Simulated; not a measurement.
**SnPd3: stress in a strained cell**

Aim: deform SnPd3 (equal xx and yy strain of -1 %) and compute stress, forces and field gradients with LAPW, PAW and all-electron datasets made for the crystal.

Computed with an electronic-structure code (DFT PBEsol, scalar-relativistic, unless a step's input says otherwise).

## (1) Starting point

It takes space group Pm-3m (No. 221, cubic). The conventional cell has a = 3.967 Å, b = 3.967 Å, c = 3.967 Å, α = 90.00°, β = 90.00°, γ = 90.00°. Around Sn (site symmetry m-3m) lie 12 Pd at 2.81 Å. Around Pd (site symmetry 4/mmm) lie 4 Sn at 2.81 Å and 8 Pd at 2.81 Å.

As a file:

```cif
data_structure
_symmetry_space_group_name_H-M 'Pm-3m'
_symmetry_Int_Tables_number 221
_cell_length_a 3.9670
_cell_length_b 3.9670
_cell_length_c 3.9670
_cell_angle_alpha 90.000
_cell_angle_beta 90.000
_cell_angle_gamma 90.000
_cell_volume 62.43
loop_
_atom_site_label
_atom_site_type_symbol
_atom_site_symmetry_multiplicity
_atom_site_Wyckoff_symbol
_atom_site_fract_x
_atom_site_fract_y
_atom_site_fract_z
_atom_site_occupancy
Sn1 Sn 1 a 0.00000 0.00000 0.00000 1
Pd1 Pd 3 c 0.50000 0.50000 0.00000 1
```

The file gives the conventional cell by its symmetry; the runs use the cell typed in the input.

Atoms are numbered in the order of the input: Sn1, Pd2, Pd3, Pd4.

## (2) After the deformation

Space group Pm-3m before, P4/mmm after.

## (3) All-electron LAPW

input.yaml

```yaml
crystal:
  lattice:
    - [3.92733, 0.0, 0.0]
    - [0.0, 3.92733, 0.0]
    - [0.0, 0.0, 3.967]
  atoms:
    - { symbol: Sn, position: [0.0, 0.0, 0.0] }
    - { symbol: Pd, position: [0.5, 0.5, 0.0] }
    - { symbol: Pd, position: [0.0, 0.5, 0.5] }
    - { symbol: Pd, position: [0.5, 0.0, 0.5] }
kpoints:
  mp_grid: { grid: [8, 8, 8] }
  band_path:
    path:
      - [0.0, 0.0, 0.0]
      - [0.0, 0.5, 0.0]
      - [0.5, 0.5, 0.0]
      - [0.0, 0.0, 0.0]
      - [0.0, 0.0, 0.5]
      - [0.0, 0.5, 0.5]
      - [0.5, 0.5, 0.5]
      - [0.0, 0.0, 0.5]
      - [0.0, 0.5, 0.0]
    npoints: 5
scf:
  occupations: { method: fermi_dirac, width: 0.05 }
hamiltonian:
  xc: pbesol
  pseudopotentials: { kind: all_electron, lapw: { basis_error: 0.001 } }
output:
  forces: true
  stress: true
  eigenvalues: true
```

Started as:

```sh
dft run input.yaml --threads 1 --pin off --max-ram 4096MiB --backend cpu --events-out ev --progress --plain --runs-dir out
```

Log, cut to the lines that bear on the results:

```text
LAPW: plane waves up to 8.287 Å⁻¹, error target 1.0e-3 eV per atom; small_component_spin mean_spin; Pd in spheres of 1.388 Å, 28 of its electrons in bands, Dirac shells []; Sn in spheres of 1.390 Å, 22 of its electrons in bands, Dirac shells []
[...]
Pseudopotentials: kind: all_electron
Pseudopotential: Sn, LAPW, valence charge 22, Koelling and Harmon's equation, gaussian nucleus
Pseudopotential: Pd, LAPW, valence charge 28, Koelling and Harmon's equation, gaussian nucleus
Functional definition: PBEsol
[...]
Crystal: 4 atoms, lattice volume = 61.187 Å³
Basis set: ecut = 261.6533203850698 eV, 603 PW (Γ), exchange–correlation at level 2
Bands: 64, of which v1, the nominal top of the filled ones, is band 53 counted from 1 (52 counted from 0)
Symmetry: 16 space group operations
Space group: P4/mmm (ITA 123), of the structure as read, at distance tolerance 3.9e-5 Å
k-points: 75 of 512
[...]
SCF iter   1: F=—  HF=-579742.762932 eV  |F-HF|=—  |Δ(HF+E_count)|=         —  Δρ=5.73e-2  dr2=2.49e0  ethr=2.35e-3  ⟨swp⟩=2.0  Hψ=30607  notcnv=0
[...]
the basis was enlarged: its passes take 412.2 KiB over the memory plan, 1 of 1 planned eigensolver slots
[...]
SCF iter  12: F=-579738.653802 eV  HF=-579738.653802 eV  |F-HF|=3.91e-8  |Δ(HF+E_count)|=   2.71e-8  Δρ=3.80e-6  dr2=1.95e-8  ethr=1.20e-10  ⟨swp⟩=2.0  Hψ=13688  notcnv=0
[...]
NSCF: frozen V_eff on 41 k-points
SCF converged after 12 iterations
Free energy (F): -579738.653802 eV
[...]
E sigma→0 (E₀):  -579738.649967 eV
Entropy (-TS):   -0.007670 eV (-1.917 meV/atom)
Fermi energy:    22.187970 eV
[...]
--- Forces (eV/Å), atoms counted from 1 ---
  atom   1  Sn     0.00000000     0.00000000     0.00000000
  atom   2  Pd     0.00000000     0.00000000     0.00000000
  atom   3  Pd     0.00000000     0.00000000     0.00000000
  atom   4  Pd    -0.00000000     0.00000000     0.00000000
[...]
--- Stress (GPa, compression-positive) ---
        5.211312       0.000000       0.000000
        0.000000       5.211312       0.000000
        0.000000       0.000000       4.132650
  P = ⅓ Tr σ = 4.8518 GPa (48.518 kbar)
--- Band table (eV; the first three rows and the last of 75) ---
[...]
```

It took 2.9 min on 1 thread of Arm Neoverse V1, shared host; peak memory 0.88 GiB.

Read from it: pressure 4.85 GPa; no gap.

## (4) Frozen-core PAW

input.yaml

```yaml
crystal:
  lattice:
    - [3.92733, 0.0, 0.0]
    - [0.0, 3.92733, 0.0]
    - [0.0, 0.0, 3.967]
  atoms:
    - { symbol: Sn, position: [0.0, 0.0, 0.0] }
    - { symbol: Pd, position: [0.5, 0.5, 0.0] }
    - { symbol: Pd, position: [0.0, 0.5, 0.5] }
    - { symbol: Pd, position: [0.5, 0.0, 0.5] }
kpoints:
  mp_grid: { grid: [8, 8, 8] }
scf:
  occupations: { method: fermi_dirac, width: 0.05 }
hamiltonian:
  xc: pbesol
  pseudopotentials: { kind: paw }
output:
  forces: true
  stress: true
  eigenvalues: true
  efg: { contact_densities: true }
```

Started as:

```sh
dft run input.yaml --threads 1 --pin off --max-ram 4096MiB --backend cpu --events-out ev --progress --plain --runs-dir out
```

Log, cut to the lines that bear on the results:

```text
Pd, Sn: output.efg is read without spin–orbit coupling, which moves field gradients at and beside such atoms by some per cent and up to a factor of two; PAW files take it under magnetization.noncollinear and magnetization.spin_orbit
[...]
Pseudopotentials: kind: paw
Pseudopotential: Sn, paw, valence charge 14, recommended cutoff 420 eV (normal)
Pseudopotential: Pd, paw, valence charge 18, recommended cutoff 420 eV (normal)
[... 1 set-up line as earlier in the session ...]
[...]
Crystal: 4 atoms, lattice volume = 61.187 Å³
Basis set: ecut = 420 eV, 1213 PW (Γ), exchange–correlation on 54×54×54 points (8 copies of the dense FFT grid, shifted against one another)
Bands: 41, of which v1, the nominal top of the filled ones, is band 34 counted from 1 (33 counted from 0)
[... 2 set-up lines as earlier in the session ...]
k-points: 75 of 512
[...]
--- Stress (GPa, compression-positive) ---
        5.256551       0.000000       0.000000
        0.000000       5.256551       0.000000
        0.000000       0.000000       4.178478
  P = ⅓ Tr σ = 4.8972 GPa (48.972 kbar)
--- PAW observables at the nuclei: V_zz in 10²¹ V/m², potentials from the cell's mean, atoms counted from 1 ---
  atom   1  Sn V_zz =    +0.196090   η = 0.0000   by run symmetry: allowed
            electrostatic potential = -8183.068246 V   contact ρ = 1234556.183419 e/Å³
  atom   2  Pd V_zz =    -8.583928   η = 0.0000   by run symmetry: allowed
            electrostatic potential = -7256.226498 V   contact ρ = 864341.468181 e/Å³
  atom   3  Pd V_zz =    -8.588119   η = 0.0264   by run symmetry: allowed
            electrostatic potential = -7256.250036 V   contact ρ = 864341.238844 e/Å³
  atom   4  Pd V_zz =    -8.588119   η = 0.0264   by run symmetry: allowed
            electrostatic potential = -7256.250036 V   contact ρ = 864341.238844 e/Å³
--- Band table (eV; the first three rows and the last of 75) ---
[...]
```

Run time: 15 s. Hardware: 1 thread of Arm Neoverse V1, shared host; peak memory 0.46 GiB.

This run gives: pressure 4.90 GPa; no gap; Vzz Sn1 0.20 (η = 0.00), Pd2 -8.58 (η = 0.00), Pd3 -8.59 (η = 0.03) (10²¹ V/m²).

## (5) All-electron PAW on datasets made for the crystal

input.yaml: that of step 4 with these lines changed.

```diff
@@ -16,3 +16,3 @@
   xc: pbesol
-  pseudopotentials: { kind: paw }
+  pseudopotentials: { kind: all_electron, datasets: crystal }
 output:
```

Started as:

```sh
dft run input.yaml --threads 1 --pin off --max-ram 4096MiB --backend cpu --events-out ev --progress --plain --runs-dir out
```

Log, cut to the lines that bear on the results:

```text
[...]
Pd, Sn: output.efg is read without spin–orbit coupling, which moves field gradients at and beside such atoms by some per cent and up to a factor of two; PAW files take it under magnetization.noncollinear and magnetization.spin_orbit
[...]
[... 1 set-up line as earlier in the session ...]
Pseudopotential: Sn, paw, valence charge 22, recommended cutoff 260 eV (normal), Koelling and Harmon's equation, gaussian nucleus
Pseudopotential: Pd, paw, valence charge 18, recommended cutoff 260 eV (normal), Koelling and Harmon's equation, gaussian nucleus
[... 1 set-up line as earlier in the session ...]
[...]
Crystal: 4 atoms, lattice volume = 61.187 Å³
Basis set: ecut = 260 eV, 595 PW (Γ), exchange–correlation on 48×48×48 points (8 copies of the dense FFT grid, shifted against one another)
Bands: 46, of which v1, the nominal top of the filled ones, is band 38 counted from 1 (37 counted from 0)
[...]
--- Stress (GPa, compression-positive) ---
        5.211873       0.000000       0.000000
        0.000000       5.211873       0.000000
        0.000000       0.000000       4.133505
  P = ⅓ Tr σ = 4.8524 GPa (48.524 kbar)
--- PAW observables at the nuclei: V_zz in 10²¹ V/m², potentials from the cell's mean, atoms counted from 1 ---
  atom   1  Sn V_zz =    +0.200212   η = 0.0000   by run symmetry: allowed
            electrostatic potential = -8181.058541 V   contact ρ = 1234455.835519 e/Å³
  atom   2  Pd V_zz =    -8.593791   η = 0.0000   by run symmetry: allowed
            electrostatic potential = -7254.382396 V   contact ρ = 864343.243608 e/Å³
  atom   3  Pd V_zz =    -8.600209   η = 0.0269   by run symmetry: allowed
            electrostatic potential = -7254.405754 V   contact ρ = 864343.005076 e/Å³
  atom   4  Pd V_zz =    -8.600209   η = 0.0269   by run symmetry: allowed
            electrostatic potential = -7254.405754 V   contact ρ = 864343.005075 e/Å³
--- Band table (eV; the first three rows and the last of 75) ---
[...]
```

Run time: 70 s. Hardware: 1 thread of Arm Neoverse V1, shared host; peak memory 1 GiB.

In short: pressure 4.85 GPa; no gap; Vzz Sn1 0.20 (η = 0.00), Pd2 -8.59 (η = 0.00), Pd3 -8.60 (η = 0.03) (10²¹ V/m²).

## (6) Stress and forces compared

Stress (GPa, compression positive):

| method | xx | yy | zz | yz | xz | xy |
| --- | --- | --- | --- | --- | --- | --- |
| LAPW | 5.21 | 5.21 | 4.13 | 0.00 | 0.00 | 0.00 |
| PAW | 5.26 | 5.26 | 4.18 | 0.00 | 0.00 | 0.00 |
| crystal datasets | 5.21 | 5.21 | 4.13 | 0.00 | 0.00 | 0.00 |

```
          method  pressure (GPa)  Vzz Sn1 (10²¹ V/m²)  Vzz Pd2 (10²¹ V/m²)  Vzz Pd3 (10²¹ V/m²)  SCF cycles, by the record's count
            LAPW            4.85                    –                    –                    –                                 12
             PAW            4.90                 0.20                -8.58                -8.59                                  6
crystal datasets            4.85                 0.20                -8.59                -8.60                                 16
```

## (7) Outcome

| quantity | value |
| --- | --- |
| pressure | LAPW 4.85, PAW 4.90, crystal datasets 4.85 GPa |
| largest shear or deviatoric stress (LAPW) | 0.72 GPa |

What this shows: The largest part of the stress beyond the pressure is 0.72 GPa in size, in the zz component; the atoms are carried along and not relaxed. No run of the undeformed cell stands beside it, so pressure and stress hold what the given cell had before the change, as far as its symmetry allows. PAW: stress within 0.05 GPa of LAPW. Crystal datasets: stress within 0.01 GPa of LAPW.
